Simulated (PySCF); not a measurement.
# Solver options tried on P (quartet)

Do solver options change the result for P (quartet), or only the number of cycles?

Program: PySCF 2.14.0. Level of theory: each script names its method and basis. These are calculated values, not measurements.

## (1) The atom

P (quartet): 1 atom, charge 0, spin multiplicity 4.

## (2) The run that the others are compared with

The input, input.py:

```python
from pyscf import gto, dft

mol = gto.M(
    atom='P 0 0 0',
    basis='3-21g',
    charge=0,
    spin=3,
    verbose=4,
)
mf = dft.UKS(mol, xc='tpss')
mf.kernel()
mf.analyze()
print('orbital energies (hartree):', [e[max(0, n-3):n+3].round(4) for e, n in zip(mf.mo_energy, mol.nelec)])
```

On the command line:

```
$ OMP_NUM_THREADS=1 python input.py
```

Its log is not repeated here.

It gives: E(SCF) = -339.553967 Eh, 6 cycles, ⟨S²⟩ = 3.750.

The quartet is typed in the script; nothing here shows that it is the ground state.

## (3) Second-order solver on

Variant 1 changes second-order solver: off → on.

Edit input.py of step 2 so:

```diff
@@ -10,2 +10,3 @@
 mf = dft.UKS(mol, xc='tpss')
+mf = mf.newton()
 mf.kernel()
```

On the command line:

```
$ OMP_NUM_THREADS=1 python input.py
```

Standard output:

```text
PySCF version 2.14.0

[INPUT] verbose = 4
[INPUT] num. atoms = 1
[INPUT] num. electrons = 15
[INPUT] charge = 0
[INPUT] spin (= nelec alpha-beta = 2S) = 3
[INPUT] symmetry False subgroup None
[INPUT] Mole.unit = angstrom
[INPUT] Symbol           X                Y                Z      unit          X                Y                Z       unit  Magmom
[INPUT]  1 P      0.000000000000   0.000000000000   0.000000000000 AA    0.000000000000   0.000000000000   0.000000000000 Bohr   0.0

nuclear repulsion = 0
number of shells = 7
number of NR pGTOs = 27
number of NR cGTOs = 13
basis = 3-21g
ecp = {}

******** <class 'pyscf.soscf.newton_ah.SecondOrderUKS'> ********
method = SecondOrderUKS
initial guess = minao
damping factor = 0
level_shift factor = 0
DIIS = <class 'pyscf.scf.diis.CDIIS'>
diis_start_cycle = 1
diis_space = 8
diis_damp = 0
SCF conv_tol = 1e-09
SCF conv_tol_grad = None
SCF max_cycles = 50
direct_scf = True
direct_scf_tol = 1e-13
number electrons alpha = 9  beta = 6
XC library pyscf.dft.libxc version 7.0.0
    S. Lehtola, C. Steigemann, M. J.T. Oliveira, and M. A.L. Marques.,  SoftwareX 7, 1–5 (2018)
XC functionals = tpss
    J. Tao, J. P. Perdew, V. N. Staroverov, and G. E. Scuseria.,  Phys. Rev. Lett. 91, 146401 (2003)
    J. P. Perdew, J. Tao, V. N. Staroverov, and G. E. Scuseria.,  J. Chem. Phys. 120, 6898 (2004)
    J. Tao, J. P. Perdew, V. N. Staroverov, and G. E. Scuseria.,  Phys. Rev. Lett. 91, 146401 (2003)
    J. P. Perdew, J. Tao, V. N. Staroverov, and G. E. Scuseria.,  J. Chem. Phys. 120, 6898 (2004)
radial grids:
    Treutler-Ahlrichs [JCP 102, 346 (1995); DOI:10.1063/1.469408] (M4) radial grids

becke partition: Becke, JCP 88, 2547 (1988); DOI:10.1063/1.454033
pruning grids: <function nwchem_prune>
grids dens level: 3
symmetrized grids: False
atomic radii adjust function: <function treutler_atomic_radii_adjust>
small_rho_cutoff = 0
******** <class 'pyscf.dft.uks.UKS'> Newton solver flags ********
SCF tol = 1e-09
conv_tol_grad = None
max. SCF cycles = 50
direct_scf = True
direct_scf_tol = 1e-13
max_cycle_inner = 12
max_stepsize = 0.05
ah_start_tol = 1e+09
ah_level_shift = 0
ah_conv_tol = 1e-12
ah_lindep = 1e-14
ah_start_cycle = 1
ah_max_cycle = 40
ah_grad_trust_region = 2.5
kf_interval = 4
kf_trust_region = 5
canonicalization = True
Set conv_tol_grad to 3.16228e-05
tot grids = 19184
[... the frontier-level lines of each cycle are left out ...]

Initial guess E= -339.55240190705  |g|= 0.0479697
macro= 0  E= -339.553967063201  delta_E= -0.00156516  |g|= 0.000249227  2 KF 7 JK
macro= 1  E= -339.553967063201  delta_E= -3.41061e-13  |g|= 3.9468e-06  1 KF 2 JK
Canonicalize SCF orbitals
macro X = 2  E=-339.553967063201  |g|= 3.9468e-06  total 4 KF 12 JK
converged SCF energy = -339.553967063201  <S^2> = 3.750458  2S+1 = 4.000229
**** SCF Summaries ****
Total Energy =                        -339.553967063201071
Nuclear Repulsion Energy =               0.000000000000000
One-electron Energy =                 -469.659149732537855
Two-electron Energy =                  130.105182669336784
Two-electron Coulomb Energy =          153.265906414339213
DFT Exchange-Correlation Energy =      -23.160723745002414
**** MO energy ****
                             alpha | beta                alpha | beta
MO #1   energy= -76.0836763766353  | -76.0721571324052  occ= 1 | 1
MO #2   energy= -6.35142048936472  | -6.34038135622837  occ= 1 | 1
MO #3   energy= -4.53269405046087  | -4.51739019638462  occ= 1 | 1
MO #4   energy= -4.53269405046085  | -4.51739019638461  occ= 1 | 1
MO #5   energy= -4.53269405046084  | -4.51739019638461  occ= 1 | 1
MO #6   energy= -0.550050183854836 | -0.432898199861247 occ= 1 | 1
MO #7   energy= -0.233303738169542 | -0.12903531396514  occ= 1 | 0
MO #8   energy= -0.233303738169541 | -0.129035313965139 occ= 1 | 0
MO #9   energy= -0.23330373816954  | -0.129035313965139 occ= 1 | 0
MO #10  energy= 0.3367777952215    | 0.400209656499907  occ= 0 | 0
MO #11  energy= 0.40666293517687   | 0.469524929462088  occ= 0 | 0
MO #12  energy= 0.406662935176878  | 0.469524929462097  occ= 0 | 0
MO #13  energy= 0.406662935176878  | 0.469524929462097  occ= 0 | 0

To work with the spin densities directly, `use mulliken_meta_spin()` only printing them here.

 ** Mulliken spin pop alpha/beta on meta-lowdin orthogonal AOs **
 ** Mulliken Spin Density (per AO)  **
spin_pop of  0 P 1s       -0.00000
spin_pop of  0 P 2s       -0.00021
spin_pop of  0 P 3s        0.00004
spin_pop of  0 P 4s        0.00017
spin_pop of  0 P 2px       0.00015
spin_pop of  0 P 2py       0.00015
spin_pop of  0 P 2pz       0.00015
spin_pop of  0 P 3px       0.99977
spin_pop of  0 P 3py       0.99977
spin_pop of  0 P 3pz       0.99977
spin_pop of  0 P 4px       0.00007
spin_pop of  0 P 4py       0.00007
spin_pop of  0 P 4pz       0.00007
 ** Mulliken Spin Density (per atom)  **
spin density of  0 P =      3.00000
 ** Mulliken pop alpha/beta on meta-lowdin orthogonal AOs **
 ** Mulliken pop       alpha | beta **
pop of  0 P 1s        1.00000 | 1.00000
pop of  0 P 2s        0.99949 | 0.99970
pop of  0 P 3s        0.99991 | 0.99987
pop of  0 P 4s        0.00060 | 0.00043
pop of  0 P 2px       0.99988 | 0.99973
pop of  0 P 2py       0.99988 | 0.99973
pop of  0 P 2pz       0.99988 | 0.99973
pop of  0 P 3px       0.99995 | 0.00017
pop of  0 P 3py       0.99995 | 0.00017
pop of  0 P 3pz       0.99995 | 0.00017
pop of  0 P 4px       0.00017 | 0.00009
pop of  0 P 4py       0.00017 | 0.00009
pop of  0 P 4pz       0.00017 | 0.00009
In total             9.00000 | 6.00000
 ** Mulliken atomic charges   ( Nelec_alpha | Nelec_beta ) **
charge of  0P =      0.00000  (     9.00000      6.00000 )
Dipole moment(X, Y, Z, Debye):  0.00000,  0.00000,  0.00000
orbital energies (hartree): [array([-0.2333, -0.2333, -0.2333,  0.3368,  0.4067,  0.4067]), array([-4.5174, -4.5174, -0.4329, -0.129 , -0.129 , -0.129 ])]
```

Run time: 1.8 s. Hardware: 1 thread of Intel Xeon Platinum 8259CL at 2.50GHz, shared host; peak memory 0.17 GiB.

Outcome: E(SCF) = -339.553967 Eh (no change), 2 macro-iterations, ⟨S²⟩ = 3.750.

## (4) Convergence threshold 1e-16 hartree

Variant 2 changes convergence threshold: default → 1e-16 hartree.

Edit input.py of step 2 so:

```diff
@@ -10,2 +10,3 @@
 mf = dft.UKS(mol, xc='tpss')
+mf.conv_tol = 1e-16
 mf.kernel()
```

On the command line:

```
$ OMP_NUM_THREADS=1 python input.py
```

Standard output:

```text
[... 19 set-up lines left out, the same as in an earlier log ...]
******** <class 'pyscf.dft.uks.UKS'> ********
method = UKS
[... 7 set-up lines left out, the same as in an earlier log ...]
SCF conv_tol = 1e-16
[... 21 set-up lines left out, the same as in an earlier log ...]
Set gradient conv threshold to 1e-08
[... 1 set-up line left out, the same as in an earlier log ...]
init E= -339.231093288971
[... the frontier-level lines of each cycle are left out ...]

cycle= 1 E= -339.55240190705  delta_E= -0.321  |g|= 0.048  |ddm|= 0.871
cycle= 2 E= -339.553736021093  delta_E= -0.00133  |g|= 0.0199  |ddm|= 0.118
cycle= 3 E= -339.553965703543  delta_E= -0.00023  |g|= 0.00128  |ddm|= 0.0392
cycle= 4 E= -339.553967058934  delta_E= -1.36e-06  |g|= 7.12e-05  |ddm|= 0.00301
cycle= 5 E= -339.553967063196  delta_E= -4.26e-09  |g|= 2.72e-06  |ddm|= 0.000174
cycle= 6 E= -339.553967063202  delta_E= -6.42e-12  |g|= 3.45e-09  |ddm|= 6.13e-06
cycle= 7 E= -339.553967063202  delta_E= 5.68e-14  |g|= 3.05e-11  |ddm|= 1.14e-08
cycle= 8 E= -339.553967063202  delta_E= 3.41e-13  |g|= 4.78e-12  |ddm|= 9.48e-11
cycle= 9 E= -339.553967063202  delta_E= -1.14e-13  |g|= 6.64e-12  |ddm|= 3.13e-11
cycle= 10 E= -339.553967063202  delta_E= -3.98e-13  |g|= 1.07e-11  |ddm|= 1.2e-11
cycle= 11 E= -339.553967063202  delta_E= 1.14e-13  |g|= 1.39e-11  |ddm|= 1.05e-11
cycle= 12 E= -339.553967063202  delta_E= -1.14e-13  |g|= 1.23e-11  |ddm|= 4.47e-11
cycle= 13 E= -339.553967063202  delta_E= 2.27e-13  |g|= 3.94e-11  |ddm|= 1.55e-10
cycle= 14 E= -339.553967063202  delta_E= -2.84e-13  |g|= 1.3e-10  |ddm|= 2.88e-10
cycle= 15 E= -339.553967063202  delta_E= 1.71e-13  |g|= 3.36e-12  |ddm|= 2.51e-10
cycle= 16 E= -339.553967063202  delta_E= 2.27e-13  |g|= 4.69e-12  |ddm|= 2.74e-12
cycle= 17 E= -339.553967063202  delta_E= -5.68e-14  |g|= 4.32e-12  |ddm|= 6.8e-13
cycle= 18 E= -339.553967063202  delta_E= -1.71e-13  |g|= 4.25e-12  |ddm|= 2.09e-13
cycle= 19 E= -339.553967063202  delta_E= 5.68e-14  |g|= 4.54e-12  |ddm|= 5.99e-13
cycle= 20 E= -339.553967063202  delta_E= -1.14e-13  |g|= 5.09e-12  |ddm|= 1.13e-12
cycle= 21 E= -339.553967063202  delta_E= 1.71e-13  |g|= 5.15e-12  |ddm|= 4.15e-13
cycle= 22 E= -339.553967063202  delta_E=    0  |g|= 6.02e-12  |ddm|= 2.15e-12
Extra cycle  E= -339.553967063202  delta_E= -5.68e-14  |g|= 2.88e-12  |ddm|= 1.67e-11
converged SCF energy = -339.553967063202  <S^2> = 3.7504581  2S+1 = 4.000229
**** SCF Summaries ****
Total Energy =                        -339.553967063201924
Nuclear Repulsion Energy =               0.000000000000000
One-electron Energy =                 -469.659156313099174
Two-electron Energy =                  130.105189249897251
Two-electron Coulomb Energy =          153.265913685931878
DFT Exchange-Correlation Energy =      -23.160724436034641
**** MO energy ****
                             alpha | beta                alpha | beta
MO #1   energy= -76.0836755256884  | -76.0721562706074  occ= 1 | 1
MO #2   energy= -6.3514199483543   | -6.34038079783106  occ= 1 | 1
MO #3   energy= -4.53269349109713  | -4.51738961427314  occ= 1 | 1
MO #4   energy= -4.53269349109712  | -4.51738961427314  occ= 1 | 1
MO #5   energy= -4.53269349109712  | -4.51738961427313  occ= 1 | 1
MO #6   energy= -0.550050017220313 | -0.432897988287058 occ= 1 | 1
MO #7   energy= -0.233303591771346 | -0.129035146615545 occ= 1 | 0
MO #8   energy= -0.233303591771345 | -0.129035146615542 occ= 1 | 0
MO #9   energy= -0.233303591771344 | -0.129035146615541 occ= 1 | 0
MO #10  energy= 0.336777920481773  | 0.400209851950917  occ= 0 | 0
MO #11  energy= 0.406663067242857  | 0.469525138552456  occ= 0 | 0
MO #12  energy= 0.406663067242861  | 0.469525138552462  occ= 0 | 0
MO #13  energy= 0.406663067242872  | 0.469525138552483  occ= 0 | 0

To work with the spin densities directly, `use mulliken_meta_spin()` only printing them here.

 ** Mulliken spin pop alpha/beta on meta-lowdin orthogonal AOs **
 ** Mulliken Spin Density (per AO)  **
spin_pop of  0 P 1s       -0.00000
spin_pop of  0 P 2s       -0.00021
spin_pop of  0 P 3s        0.00004
spin_pop of  0 P 4s        0.00017
spin_pop of  0 P 2px       0.00015
spin_pop of  0 P 2py       0.00015
spin_pop of  0 P 2pz       0.00015
spin_pop of  0 P 3px       0.99977
spin_pop of  0 P 3py       0.99977
spin_pop of  0 P 3pz       0.99977
spin_pop of  0 P 4px       0.00007
spin_pop of  0 P 4py       0.00007
spin_pop of  0 P 4pz       0.00007
 ** Mulliken Spin Density (per atom)  **
spin density of  0 P =      3.00000
 ** Mulliken pop alpha/beta on meta-lowdin orthogonal AOs **
 ** Mulliken pop       alpha | beta **
pop of  0 P 1s        1.00000 | 1.00000
pop of  0 P 2s        0.99949 | 0.99970
pop of  0 P 3s        0.99991 | 0.99987
pop of  0 P 4s        0.00060 | 0.00043
pop of  0 P 2px       0.99988 | 0.99973
pop of  0 P 2py       0.99988 | 0.99973
pop of  0 P 2pz       0.99988 | 0.99973
pop of  0 P 3px       0.99995 | 0.00017
pop of  0 P 3py       0.99995 | 0.00017
pop of  0 P 3pz       0.99995 | 0.00017
pop of  0 P 4px       0.00017 | 0.00009
pop of  0 P 4py       0.00017 | 0.00009
pop of  0 P 4pz       0.00017 | 0.00009
In total             9.00000 | 6.00000
 ** Mulliken atomic charges   ( Nelec_alpha | Nelec_beta ) **
charge of  0P =     -0.00000  (     9.00000      6.00000 )
Dipole moment(X, Y, Z, Debye): -0.00000, -0.00000, -0.00000
orbital energies (hartree): [array([-0.2333, -0.2333, -0.2333,  0.3368,  0.4067,  0.4067]), array([-4.5174, -4.5174, -0.4329, -0.129 , -0.129 , -0.129 ])]
```

Run time: 2.7 s. Hardware: 1 thread of Intel Xeon Platinum 8259CL at 2.50GHz, shared host.

This run: E(SCF) = -339.553967 Eh (no change), 22 cycles, ⟨S²⟩ = 3.750.

(Part 1 of 2 ends here.)
